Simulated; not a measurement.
**TiAgSe2 (R3m): test of the smearing width**

How much does the smearing width move the energy of TiAgSe2 (R3m)? A script is to give a test of the smearing width; the system is TiAgSe2 (R3m).

Program: the Python package of the program. Level of theory: DFT PBEsol, plane waves, PAW. These are calculated values, not measurements.

## Step 1: The system

Symmetry: R3m, No. 160, trigonal system. The conventional cell has a = 3.692 Å, b = 3.692 Å, c = 22.124 Å, α = 90.00°, β = 90.00°, γ = 120.00°. Ti (site symmetry 3m) has 6 Se at 2.60 to 2.63 Å as nearest neighbours. Around Ag (site symmetry 3m) lie 4 Se at 2.55 to 2.78 Å. Around Se (site symmetry 3m) lie 1 Ag at 2.55 Å and 3 Ti at 2.60 Å. Se (site symmetry 3m) has 3 Ti at 2.63 Å and 3 Ag at 2.78 Å as nearest neighbours.

The script holds or builds the structure itself.

## Step 2: The code

Contents of tiagse2.py:

```python
# -*- coding: utf-8 -*-
"""Smearing width test for TiAgSe2."""

import logging
import sys
import warnings

import dft as az
import numpy as np
from tabulate import tabulate

logging.basicConfig(stream=sys.stdout, format="%(levelname)s:%(name)s:%(message)s")
log = logging.getLogger("run")
log.setLevel(logging.INFO)


def main():
    warnings.simplefilter("ignore", az.DeckWarning)

    vectors = np.array([
        [1.845851, 1.065702, 7.374789],
        [-1.845851, 1.065702, 7.374789],
        [0.0, -2.131405, 7.374789],
    ])
    xtal = (
        az.Lattice.of(vectors)
        .atom("Ti", (0.000362, 0.000362, 0.000362))
        .atom("Ag", (0.151116, 0.151116, 0.151116))
        .atom("Se", (0.266395, 0.266395, 0.266395))
        .atom("Se", (0.736827, 0.736827, 0.736827))
    )

    base = (
        xtal.calculation()
        .pseudopotentials("paw")
        .basis(510)
        .functional("pbesol")
        .kpoints(7, 7, 7, center="gamma")
        .stress()
    )

    rows = []
    for value in [0.25, 0.15, 0.1, 0.05, 0.025]:
        report = base.occupations("fermi_dirac", width=value).run().report
        rows.append((value, report["free_energy_ev"] / len(report["lattice"]["sites"]), report["n_iterations"], sum(report["stress_gpa"][i][i] for i in range(3)) / 3, report["n_kpoints"]))

    print(tabulate(rows, headers=["width (eV)", "F/atom (eV)", "iterations", "P (GPa)", "k-points"], floatfmt=".4f", tablefmt="grid"))

    # differences from the last row
    for row in rows[:-1]:
        shift = 1000 * (row[1] - rows[-1][1])
        log.info(f"{row[0]}: {shift:+.2f} meV/atom" + ("  (within 5 meV)" if abs(shift) < 5 else ""))


if __name__ == "__main__":
    main()
```

## Step 3: The input behind the calls

The package turns the script's settings into the engine's input (first run):

```yaml
crystal:
  lattice:
    - [1.845851, 1.065702, 7.374789]
    - [-1.845851, 1.065702, 7.374789]
    - [0.0, -2.131405, 7.374789]
  atoms:
    - { symbol: Ti, position: [0.000362, 0.000362, 0.000362] }
    - { symbol: Ag, position: [0.151116, 0.151116, 0.151116] }
    - { symbol: Se, position: [0.266395, 0.266395, 0.266395] }
    - { symbol: Se, position: [0.736827, 0.736827, 0.736827] }
basis:
  ecutwfc: 510.0
kpoints:
  mp_grid:
    grid: [7, 7, 7]
    shift: [0.0, 0.0, 0.0]
hamiltonian:
  xc: pbesol
  pseudopotentials:
    kind: paw
scf:
  occupations:
    method: fermi_dirac
    width: 0.25
output:
  stress: true
```

## Step 4: The run

On the command line:

```
$ python tiagse2.py
```

The log of the run:

```text
+--------------+---------------+--------------+-----------+------------+
|   width (eV) |   F/atom (eV) |   iterations |   P (GPa) |   k-points |
+==============+===============+==============+===========+============+
|       0.2500 |    -5211.9045 |            7 |   -4.2537 |         44 |
+--------------+---------------+--------------+-----------+------------+
|       0.1500 |    -5211.8665 |            7 |   -4.6412 |         44 |
+--------------+---------------+--------------+-----------+------------+
|       0.1000 |    -5211.8534 |            7 |   -4.7923 |         44 |
+--------------+---------------+--------------+-----------+------------+
|       0.0500 |    -5211.8446 |            7 |   -4.9107 |         44 |
+--------------+---------------+--------------+-----------+------------+
|       0.0250 |    -5211.8421 |            7 |   -4.9528 |         44 |
+--------------+---------------+--------------+-----------+------------+
INFO:run:0.25: -62.38 meV/atom
INFO:run:0.15: -24.35 meV/atom
INFO:run:0.1: -11.26 meV/atom
INFO:run:0.05: -2.45 meV/atom  (within 5 meV)
```

Wall time 83 s (1 thread of Arm Neoverse V1, shared host); peak memory 0.52 GiB.

## Step 5: Inputs of later runs

The engine's inputs for some of the other runs:

Run 2, against run 1:

```diff
@@ -24 +24 @@
-    width: 0.25
+    width: 0.15
```

Run 3, against run 1:

```diff
@@ -24 +24 @@
-    width: 0.25
+    width: 0.1
```

Run 4, against run 1:

```diff
@@ -24 +24 @@
-    width: 0.25
+    width: 0.05
```

## Step 6: The runs side by side

From the records of these 5 runs:

| run | width (eV) | energy from run 5 (meV/atom) | the same at zero width (meV/atom) | pressure (GPa) | SCF cycles | CPU time (s) |
| --- | --- | --- | --- | --- | --- | --- |
| 1 | 0.25 | -62.38 | -6.33 | -4.25 | 7 | 19 |
| 2 | 0.15 | -24.35 | -2.53 | -4.64 | 7 | 16 |
| 3 | 0.1 | -11.26 | -1.09 | -4.79 | 7 | 15 |
| 4 | 0.05 | -2.45 | -0.14 | -4.91 | 7 | 16 |
| 5 | 0.025 | 0.00 | 0.00 | -4.95 | 7 | 16 |

Energies are free energies F = E - TS of the smeared occupations. 

## Step 7: Results

| quantity | value |
| --- | --- |
| runs compared | 5 |
| last run but one, from the last | -2.45 meV/atom |
| within 5 meV/atom of the last run from | 0.05 |

In words: Going from 0.025 to 0.25 eV changes F by -62.4 meV an atom. With this scheme F falls roughly as the square of the width; the report's estimate for zero width (energy_sigma0_ev) moves by only -6.3 meV. The pressure moves from -4.95 to -4.25 GPa. The mesh is modest for a metal, so energies can be off by several to tens of meV an atom and pressures by half a GPa or more; differences at equal mesh fare better. A Fermi-Dirac width this large means warm electrons, whose thermal share enters the free energy. The narrowest width needs the finest mesh, so the last row is no converged reference. Pressure is positive in compression. This cell is a computed structure, which may not be the phase found in nature.
